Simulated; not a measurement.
**SnO₂ with one O vacancy: a line through a two-coordinate scan**

One line of a two-coordinate grid on SnO₂ with one O vacancy (11 atoms in the cell, cell charge +2): shift of O6 across the path, along a normal is varied, at path of O6 from its site (0) to the vacancy (1), 2.563 Å = 0.000.

Computed with an electronic-structure code (DFT PBEsol, scalar-relativistic, plane waves, PAW, unless a step's input says otherwise).

3 further runs of the same task are left out: 3 set aside as unsound or not needed.

## Step 1: The starting structure

Symmetry: I4_1/amd, No. 141, tetragonal system. Conventional cell: a = 4.011 Å, b = 4.011 Å, c = 10.245 Å, α = 90.00°, β = 90.00°, γ = 90.00°. Sn (site symmetry -4m2) has 6 O at 2.06 to 2.08 Å as nearest neighbours. O (site symmetry 2mm) has 3 Sn at 2.06 to 2.08 Å as nearest neighbours.

Structure file:

```cif
data_structure
_symmetry_space_group_name_H-M 'I4_1/amd:1'
_symmetry_Int_Tables_number 141
_cell_length_a 4.0110
_cell_length_b 4.0110
_cell_length_c 10.2455
_cell_angle_alpha 90.000
_cell_angle_beta 90.000
_cell_angle_gamma 90.000
_cell_volume 164.83
loop_
_atom_site_label
_atom_site_type_symbol
_atom_site_symmetry_multiplicity
_atom_site_Wyckoff_symbol
_atom_site_fract_x
_atom_site_fract_y
_atom_site_fract_z
_atom_site_occupancy
Sn1 Sn 4 a 0.00000 0.50000 0.25000 1
O1 O 8 e 0.50000 0.50000 0.29708 1
```

It goes back to an entry of the Materials Project, which need not be the stable form.

It is the result of an earlier relaxation at this level (volume 13.74 Å³/atom; gap on the mesh: 1.55 eV).

## Step 2: What is varied

Atoms count from 1 in the order of the input.

An atom moved over a plane that holds its own site and a neighbouring vacancy.

- path of O6 from its site (0) to the vacancy (1), 2.563 Å: 11 values from −0.125 to 1.125
- shift of O6 across the path, along a normal: 9 values from −0.900 to 0.900 Å

Nothing else is relaxed (all other atoms held at the sites of the perfect crystal). Points are written as (first, second).

## Step 3: Point (0.000, −0.900 Å)

input.yaml reads:

```yaml
crystal:
  lattice:
    - [-4.0109999453, -4.0109999453, 0.0]
    - [-4.0109999453, 4.0109999453, 0.0]
    - [2.0054999726, 2.0054999726, -5.1227446976]
  atoms:
    - { symbol: Sn, position: [1.0, 0.75, 0.5] }
    - { symbol: Sn, position: [0.5, 0.25, 0.5] }
    - { symbol: Sn, position: [0.5, 0.5, 0.0] }
    - { symbol: Sn, position: [0.0, 0.0, 0.0] }
    - { symbol: O, position: [0.2029187784, 0.0, 0.4058375568] }
    - { symbol: O, position: [0.9356831178, 0.8198779634, 0.2316103087] }
    - { symbol: O, position: [0.2970812216, 0.25, 0.0941624432] }
    - { symbol: O, position: [0.2970812216, 0.5, 0.5941624432] }
    - { symbol: O, position: [0.7970812216, 0.0, 0.5941624432] }
    - { symbol: O, position: [0.2029187784, 0.75, 0.9058375568] }
    - { symbol: O, position: [0.7029187784, 0.25, 0.9058375568] }
total_charge: 2
basis:
  ecutwfc: 420
kpoints:
  mp_grid: { grid: [6, 4, 6] }
hamiltonian:
  xc: pbesol
  pseudopotentials: { kind: paw, paw: { folder: soft_1 } }
scf:
  occupations: { method: gaussian, width: 0.05 }
output:
  forces: true
  stress: true
  eigenvalues: true
  write_density: true
  write_potential: true
  elf: true
  volumetric_format: npy
```

Launch:

```console
$ dft run input.yaml --threads 4 --pin off --max-ram 8192MiB --backend cpu --events-out ev --progress --plain --runs-dir out
```

The program printed, cut to the lines that bear on the results:

```text
Warning: <dir> the record states the generating functional pbe (its physics header spells it `PBE`), which answers neither for hamiltonian.xc's functional nor for the pbesol family's — results may be inconsistent (PPs are generated against a specific XC)
[...]
Warning: RAYON_NUM_THREADS=4 ignored (pool sized by the plan → 4); use --threads N
[...]
Pseudopotentials: kind: paw
Pseudopotential: Sn, paw, valence charge 14, recommended cutoff 420 eV (normal), <dir>
Pseudopotential: O, paw, valence charge 6, recommended cutoff 420 eV (normal), <dir>
Functional definition: PBEsol
[...]
Crystal: 11 atoms, lattice volume = 164.831 Å³
Basis set: ecut = 420 eV, 3243 PW (Γ), exchange–correlation on 80×80×80 points (8 copies of the dense FFT grid, shifted against one another)
Bands: 59, of which v1, the nominal top of the filled ones, is band 48 counted from 1 (47 counted from 0)
Symmetry: 1 space group operations
Space group: P1 (ITA 1), of the structure as read, at distance tolerance 5.5e-5 Å
k-points: 76 of 144 (time reversal used)
[...]
SCF iter   1: F=—  HF=-27735.396448 eV  |F-HF|=—  |Δ(HF+E_count)|=         —  Δρ=1.07e-1  dr2=1.71e1  ethr=3.10e-3  ⟨swp⟩=6.0  Hψ=20675  notcnv=0  defer=39
[...]
SCF iter  14: F=-27729.404139 eV  HF=-27729.404139 eV  |F-HF|=2.56e-8  |Δ(HF+E_count)|=   1.60e-8  Δρ=4.21e-6  dr2=2.80e-8  ethr=1.04e-10  ⟨swp⟩=19.2  Hψ=37745  notcnv=0
[...]
SCF converged after 14 iterations
Free energy (F): -27729.404139 eV
[...]
E sigma→0 (E₀):  -27729.404136 eV
Entropy (-TS):   -0.000006 eV (-0.001 meV/atom)
Fermi energy:    7.195080 eV
[...]
--- Forces (eV/Å), atoms counted from 1 ---
  atom   1  Sn    11.95954014    -0.04579540   -31.25900773
  atom   2  Sn     1.55240234     0.08239291    -0.10116943
  atom   3  Sn     0.49298673    -0.06191897     0.99024155
  atom   4  Sn    -3.79563830     0.05037437     3.28653388
  atom   5  O     -4.83552614    -0.00544365    -2.97836705
  atom   6  O     -3.86245507     0.01449367    31.01622653
  atom   7  O     -1.45387603    -0.01370369    -1.05856785
  atom   8  O     -0.12371955    -0.46569039    -0.14846487
[...]
--- Stress (GPa, compression-positive) ---
       23.034595      -0.019447     -18.767827
       -0.019447       1.409186      -0.006746
      -18.767826      -0.006746      49.449959
  P = ⅓ Tr σ = 24.6312 GPa (246.312 kbar)
--- Band table (eV; the first three rows and the last of 76) ---
[...]
```

Run time: 19 s. Hardware: 4 threads of Intel Xeon Platinum 8488C (Sapphire Rapids), shared host; peak memory 0.89 GiB.

Density in a lattice plane of the grid's cell (edges 5.67 and 5.86 Å, at 0.000 of the third edge), which holds Sn and O.

Ten even steps from ' ' (0.01 e/Å³) to '@' (12.94 e/Å³):
```
##==::                                    ::++##
--..                                      ::----
                                            ....
                                                
                                                
                                      ........  
                                    ::====--..  
                                  ::==**++--..  
                                ..::==++--..    
        ....::..                ....::....      
      ..--++==::..                              
    ..--++**==::                                
    ..--====::                                  
    ........                                    
                                                
                                                
  ....                                          
--==--::                                      ..
####++::                                    ::==
@@%%==..                                  ..==%%
```
Columns run along the first of these edges and rows up along the second, over one cell in 24 and 20 even steps from the bottom left corner. Atoms in the plane (fractional): Sn at (0.00, 0.00), O at (0.20, 0.41), O at (0.80, 0.59).

ELF in the same plane.

Values, 12 rows by 12 columns:
```
0.04 0.17 0.12 0.06 0.03 0.01 0.01 0.07 0.11 0.13 0.20 0.04
0.19 0.11 0.07 0.05 0.02 0.00 0.02 0.09 0.09 0.12 0.20 0.20
0.35 0.08 0.03 0.02 0.01 0.01 0.02 0.04 0.10 0.39 0.64 0.63
0.50 0.07 0.04 0.09 0.14 0.07 0.04 0.08 0.49 0.80 0.70 0.80
0.26 0.08 0.39 0.66 0.57 0.27 0.08 0.27 0.80 0.55 0.55 0.80
0.06 0.41 0.86 0.79 0.76 0.38 0.10 0.43 0.81 0.78 0.82 0.42
0.12 0.75 0.57 0.55 0.79 0.25 0.08 0.33 0.61 0.60 0.29 0.05
0.17 0.69 0.68 0.83 0.52 0.07 0.04 0.08 0.14 0.05 0.03 0.09
0.17 0.47 0.60 0.38 0.09 0.03 0.02 0.01 0.01 0.04 0.24 0.25
0.16 0.18 0.18 0.10 0.07 0.05 0.02 0.00 0.01 0.09 0.27 0.20
0.04 0.04 0.19 0.11 0.06 0.03 0.01 0.00 0.01 0.05 0.12 0.15
0.00 0.04 0.18 0.08 0.04 0.01 0.00 0.01 0.04 0.09 0.18 0.03
```
Columns run along the first of these edges and rows up along the second, over one cell in 12 and 12 even steps from the bottom left corner. Atoms in the plane (fractional): Sn at (0.00, 0.00), O at (0.20, 0.41), O at (0.80, 0.59).

Both are smooth fields of the valence electrons: close to the nuclei they are not physical.

Maxima of ELF outside the ion cores: 0.88 beside O, off the lines to its neighbours, 0.6 Å from O; 0.56 beside Sn, off the lines to its neighbours, 1.6 Å from Sn.

## Step 4: The run at (0.000, −0.675 Å)

input.yaml: that of step 3 with these lines changed.

```diff
@@ -11,3 +11,3 @@
     - { symbol: O, position: [0.2029187784, 0.0, 0.4058375568] }
-    - { symbol: O, position: [0.9356831178, 0.8198779634, 0.2316103087] }
+    - { symbol: O, position: [0.9010326437, 0.8024084726, 0.1972483424] }
     - { symbol: O, position: [0.2970812216, 0.25, 0.0941624432] }
```

Launch:

```console
$ dft run input.yaml --threads 4 --pin off --max-ram 8192MiB --backend cpu --events-out ev --progress --plain --runs-dir out
```

The program printed, cut to the lines that bear on the results:

```text
Warning: <dir> the record states the generating functional pbe (its physics header spells it `PBE`), which answers neither for hamiltonian.xc's functional nor for the pbesol family's — results may be inconsistent (PPs are generated against a specific XC)
[...]
Warning: RAYON_NUM_THREADS=4 ignored (pool sized by the plan → 4); use --threads N
[...]
[... 4 set-up lines as earlier in the session ...]
[...]
Crystal: 11 atoms, lattice volume = 164.831 Å³
Basis set: ecut = 420 eV, 3243 PW (Γ), exchange–correlation on 80×80×80 points (8 copies of the dense FFT grid, shifted against one another)
Bands: 59, of which v1, the nominal top of the filled ones, is band 48 counted from 1 (47 counted from 0)
[... 2 set-up lines as earlier in the session ...]
k-points: 76 of 144 (time reversal used)
[...]
SCF iter  13: F=-27733.756523 eV  HF=-27733.756523 eV  |F-HF|=3.73e-8  |Δ(HF+E_count)|=   4.61e-7  Δρ=5.99e-6  dr2=6.33e-8  ethr=1.04e-10  ⟨swp⟩=18.2  Hψ=39235  notcnv=0
[...]
SCF converged after 13 iterations
Free energy (F): -27733.756523 eV
[...]
E sigma→0 (E₀):  -27733.756493 eV
Entropy (-TS):   -0.000060 eV (-0.005 meV/atom)
Fermi energy:    6.734583 eV
[...]
--- Forces (eV/Å), atoms counted from 1 ---
  atom   1  Sn     2.30512767    -0.08763147   -17.81708763
  atom   2  Sn     2.73763199     0.11564314    -0.06376229
  atom   3  Sn     0.19401548    -0.05479697     1.78452670
  atom   4  Sn    -3.06635716     0.04100905     1.58757841
  atom   5  O     -3.65507139    -0.00580004    -2.16178778
  atom   6  O      3.79863135     0.02792303    17.89921827
  atom   7  O     -2.05196178    -0.01543183    -1.08892335
  atom   8  O     -0.11742788    -0.28106767    -0.15222329
[...]
--- Stress (GPa, compression-positive) ---
       13.191100      -0.057042      -8.255788
       -0.057042       0.472182      -0.008617
       -8.255788      -0.008617      32.657720
  P = ⅓ Tr σ = 15.4403 GPa (154.403 kbar)
--- Band table (eV; the first three rows and the last of 76) ---
[...]
```

Wall time 21 s (4 threads of Intel Xeon Platinum 8488C (Sapphire Rapids), shared host); peak memory 0.88 GiB.

Density in a lattice plane of the grid's cell (edges 5.67 and 5.86 Å, at 0.000 of the third edge), which holds Sn and O.

Ten even steps from ' ' (0.01 e/Å³) to '@' (12.94 e/Å³):
```
##==::                                    ::++##
--..                                      ::----
                                            ....
                                                
                                                
                                      ........  
                                    ::====--..  
                                  ::==**++--..  
                                ..::==++--..    
        ....::..                ....::....      
      ..--++==::..                              
    ..--++**==::                                
    ..--====::                                  
    ........                                    
                                                
                                                
  ....                                          
------::                                      ..
####++::                                    ::==
@@%%==..                                  ..==%%
```
Columns run along the first of these edges and rows up along the second, over one cell in 24 and 20 even steps from the bottom left corner. Atoms in the plane (fractional): Sn at (0.00, 0.00), O at (0.20, 0.41), O at (0.80, 0.59).

ELF in the same plane.

Values, 12 rows by 12 columns:
```
0.04 0.17 0.12 0.06 0.03 0.01 0.01 0.05 0.09 0.12 0.19 0.04
0.19 0.11 0.07 0.05 0.02 0.00 0.02 0.07 0.08 0.12 0.19 0.20
0.36 0.08 0.03 0.02 0.01 0.01 0.02 0.04 0.09 0.39 0.64 0.63
0.50 0.07 0.04 0.09 0.14 0.08 0.04 0.07 0.50 0.80 0.70 0.80
0.25 0.09 0.38 0.62 0.57 0.32 0.09 0.25 0.80 0.56 0.55 0.80
0.07 0.44 0.84 0.76 0.78 0.43 0.10 0.42 0.81 0.78 0.82 0.42
0.18 0.79 0.56 0.54 0.79 0.28 0.08 0.32 0.61 0.60 0.30 0.06
0.24 0.76 0.68 0.80 0.51 0.08 0.04 0.08 0.13 0.05 0.03 0.06
0.18 0.54 0.61 0.39 0.09 0.03 0.02 0.01 0.01 0.04 0.16 0.13
0.16 0.19 0.18 0.11 0.07 0.05 0.02 0.00 0.02 0.12 0.24 0.16
0.04 0.04 0.19 0.11 0.06 0.03 0.01 0.00 0.02 0.06 0.13 0.16
0.00 0.04 0.18 0.08 0.04 0.01 0.00 0.01 0.03 0.08 0.18 0.03
```
Columns run along the first of these edges and rows up along the second, over one cell in 12 and 12 even steps from the bottom left corner. Atoms in the plane (fractional): Sn at (0.00, 0.00), O at (0.20, 0.41), O at (0.80, 0.59).

Both are smooth fields of the valence electrons: close to the nuclei they are not physical.

Outside the cores ELF peaks at 0.87 beside O, off the lines to its neighbours, 0.6 Å from O.

## Step 5: Grid point (0.000, −0.450 Å)

input.yaml: that of step 4 with these lines changed.

```diff
@@ -11,3 +11,3 @@
     - { symbol: O, position: [0.2029187784, 0.0, 0.4058375568] }
-    - { symbol: O, position: [0.9010326437, 0.8024084726, 0.1972483424] }
+    - { symbol: O, position: [0.8663821697, 0.7849389817, 0.162886376] }
     - { symbol: O, position: [0.2970812216, 0.25, 0.0941624432] }
@@ -31,5 +31 @@
   eigenvalues: true
-  write_density: true
-  write_potential: true
-  elf: true
-  volumetric_format: npy
```

Launch:

```console
$ dft run input.yaml --threads 4 --pin off --max-ram 8192MiB --backend cpu --events-out ev --progress --plain --runs-dir out
```

The program printed, cut to the lines that bear on the results:

```text
[...]
SCF converged after 13 iterations
Free energy (F): -27736.705767 eV
[...]
E sigma→0 (E₀):  -27736.705299 eV
Entropy (-TS):   -0.000936 eV (-0.085 meV/atom)
Fermi energy:    6.659925 eV
[...]
--- Forces (eV/Å), atoms counted from 1 ---
  atom   1  Sn    -1.95894896    -0.11527096    -8.00599844
  atom   2  Sn     3.20405048     0.13202573    -0.13595164
  atom   3  Sn    -0.29969867    -0.04471154     2.19837165
  atom   4  Sn    -2.04254872     0.02972140     0.37268602
  atom   5  O     -2.23342544    -0.00895992    -1.16116795
  atom   6  O      5.96861229     0.03497923     7.93422626
  atom   7  O     -2.32512763    -0.01608072    -1.16423376
  atom   8  O     -0.09744416    -0.14972900    -0.07996368
[...]
--- Stress (GPa, compression-positive) ---
        6.925902      -0.103845      -2.692850
       -0.103845      -0.241070      -0.008181
       -2.692850      -0.008181      17.262123
  P = ⅓ Tr σ = 7.9823 GPa (79.823 kbar)
--- Band table (eV; the first three rows and the last of 76) ---
[...]
```

Run time: 17 s. Hardware: 4 threads of Intel Xeon Platinum 8488C (Sapphire Rapids), shared host; peak memory 0.85 GiB.

## Step 6: Grid point (0.000, −0.225 Å)

input.yaml: that of step 5 with these lines changed.

```diff
@@ -11,3 +11,3 @@
     - { symbol: O, position: [0.2029187784, 0.0, 0.4058375568] }
-    - { symbol: O, position: [0.8663821697, 0.7849389817, 0.162886376] }
+    - { symbol: O, position: [0.8317316957, 0.7674694909, 0.1285244096] }
     - { symbol: O, position: [0.2970812216, 0.25, 0.0941624432] }
```

Launch:

```console
$ dft run input.yaml --threads 4 --pin off --max-ram 8192MiB --backend cpu --events-out ev --progress --plain --runs-dir out
```

The program printed, cut to the lines that bear on the results:

```text
[...]
SCF converged after 12 iterations
Free energy (F): -27738.315044 eV
[...]
E sigma→0 (E₀):  -27738.314591 eV
Entropy (-TS):   -0.000907 eV (-0.082 meV/atom)
Fermi energy:    6.572982 eV
[...]
--- Forces (eV/Å), atoms counted from 1 ---
  atom   1  Sn    -3.14230271    -0.11655315    -2.61461228
  atom   2  Sn     3.23984045     0.12499089    -0.23921403
  atom   3  Sn    -0.56017600    -0.02479879     2.43555671
  atom   4  Sn    -0.93986840     0.01606869    -0.29114428
  atom   5  O     -0.95200005    -0.00557727    -0.28990519
  atom   6  O      4.99107668     0.02742362     1.93954884
  atom   7  O     -2.41351324    -0.01629869    -1.24246377
  atom   8  O     -0.06028874    -0.06621149     0.05455579
[...]
--- Stress (GPa, compression-positive) ---
        3.221830      -0.119675      -0.622429
       -0.119675      -0.747606      -0.004716
       -0.622429      -0.004716       6.964624
  P = ⅓ Tr σ = 3.1463 GPa (31.463 kbar)
--- Band table (eV; the first three rows and the last of 76) ---
[...]
```

Run time: 15 s. Hardware: 4 threads of Intel Xeon Platinum 8488C (Sapphire Rapids), shared host; peak memory 0.86 GiB.

## Step 7: Grid point (0.000, 0.000 Å)

input.yaml: that of step 6 with these lines changed.

```diff
@@ -11,3 +11,3 @@
     - { symbol: O, position: [0.2029187784, 0.0, 0.4058375568] }
-    - { symbol: O, position: [0.8317316957, 0.7674694909, 0.1285244096] }
+    - { symbol: O, position: [0.7970812216, 0.75, 0.0941624432] }
     - { symbol: O, position: [0.2970812216, 0.25, 0.0941624432] }
@@ -31 +31,5 @@
   eigenvalues: true
+  write_density: true
+  write_potential: true
+  elf: true
+  volumetric_format: npy
```

Launch:

```console
$ dft run input.yaml --threads 4 --pin off --max-ram 8192MiB --backend cpu --events-out ev --progress --plain --runs-dir out
```

The program printed, cut to the lines that bear on the results:

```text
Warning: <dir> the record states the generating functional pbe (its physics header spells it `PBE`), which answers neither for hamiltonian.xc's functional nor for the pbesol family's — results may be inconsistent (PPs are generated against a specific XC)
[...]
Warning: RAYON_NUM_THREADS=4 ignored (pool sized by the plan → 4); use --threads N
[...]
[... 4 set-up lines as earlier in the session ...]
[...]
Crystal: 11 atoms, lattice volume = 164.831 Å³
Basis set: ecut = 420 eV, 3243 PW (Γ), exchange–correlation on 80×80×80 points (8 copies of the dense FFT grid, shifted against one another)
Bands: 59, of which v1, the nominal top of the filled ones, is band 48 counted from 1 (47 counted from 0)
Symmetry: 2 space group operations
Space group: C2 (ITA 5), of the structure as read, at distance tolerance 5.5e-5 Å
k-points: 47 of 144 (time reversal used)
[...]
SCF iter  13: F=-27738.876846 eV  HF=-27738.876846 eV  |F-HF|=8.88e-9  |Δ(HF+E_count)|=   8.05e-8  Δρ=2.01e-6  dr2=7.59e-9  ethr=1.04e-10  ⟨swp⟩=19.9  Hψ=23106  notcnv=0
[...]
SCF converged after 13 iterations
Free energy (F): -27738.876846 eV
[...]
E sigma→0 (E₀):  -27738.876375 eV
Entropy (-TS):   -0.000942 eV (-0.086 meV/atom)
Fermi energy:    6.461913 eV
[...]
--- Forces (eV/Å), atoms counted from 1 ---
  atom   1  Sn    -3.10847035    -0.11629406    -0.34496919
  atom   2  Sn     3.10847035     0.11629406    -0.34496919
  atom   3  Sn     0.00000000     0.00000000     2.66784122
  atom   4  Sn    -0.00000000    -0.00000000    -0.50095911
  atom   5  O      0.00000000     0.00000000     0.33618336
  atom   6  O      2.42751473     0.01708292    -1.30407213
  atom   7  O     -2.42751473    -0.01708292    -1.30407213
  atom   8  O      0.00000000     0.00000000     0.24707295
[...]
--- Stress (GPa, compression-positive) ---
        2.231593      -0.128422      -0.000000
       -0.128421      -1.014210       0.000000
       -0.000000       0.000000       1.489860
  P = ⅓ Tr σ = 0.9024 GPa (9.024 kbar)
--- Band table (eV; the first three rows and the last of 47) ---
[...]
```

Wall time 12 s (4 threads of Intel Xeon Platinum 8488C (Sapphire Rapids), shared host); peak memory 0.74 GiB.

## Step 8: The run at (0.000, 0.225 Å)

input.yaml: that of step 7 with these lines changed.

```diff
@@ -11,3 +11,3 @@
     - { symbol: O, position: [0.2029187784, 0.0, 0.4058375568] }
-    - { symbol: O, position: [0.7970812216, 0.75, 0.0941624432] }
+    - { symbol: O, position: [0.7624307476, 0.7325305091, 0.0598004769] }
     - { symbol: O, position: [0.2970812216, 0.25, 0.0941624432] }
@@ -31,5 +31 @@
   eigenvalues: true
-  write_density: true
-  write_potential: true
-  elf: true
-  volumetric_format: npy
```

Launch:

```console
$ dft run input.yaml --threads 4 --pin off --max-ram 8192MiB --backend cpu --events-out ev --progress --plain --runs-dir out
```

The program printed, cut to the lines that bear on the results:

```text
[...]
SCF converged after 13 iterations
Free energy (F): -27738.549298 eV
[...]
E sigma→0 (E₀):  -27738.548831 eV
Entropy (-TS):   -0.000935 eV (-0.085 meV/atom)
Fermi energy:    6.390991 eV
[...]
--- Forces (eV/Å), atoms counted from 1 ---
  atom   1  Sn    -2.79302154    -0.13180558     0.17129699
  atom   2  Sn     2.93732674     0.12027897    -0.43382808
  atom   3  Sn     2.39875318     0.02690028     2.91655367
  atom   4  Sn     0.59650681    -0.01966389    -0.43157302
  atom   5  O      0.66122020     0.00566345     0.75357506
  atom   6  O     -1.74423960     0.01058106    -3.05456159
  atom   7  O     -2.41354875    -0.01908646    -1.33707820
  atom   8  O      0.09577387     0.06529335     0.50931245
[...]
--- Stress (GPa, compression-positive) ---
        5.264599      -0.148047       0.292378
       -0.148047      -0.924284       0.002772
        0.292378       0.002772      -0.710062
  P = ⅓ Tr σ = 1.2101 GPa (12.101 kbar)
--- Band table (eV; the first three rows and the last of 76) ---
[...]
```

Run time: 16 s. Hardware: 4 threads of Intel Xeon Platinum 8488C (Sapphire Rapids), shared host; peak memory 0.83 GiB.

(Part 1 of 2 ends here.)
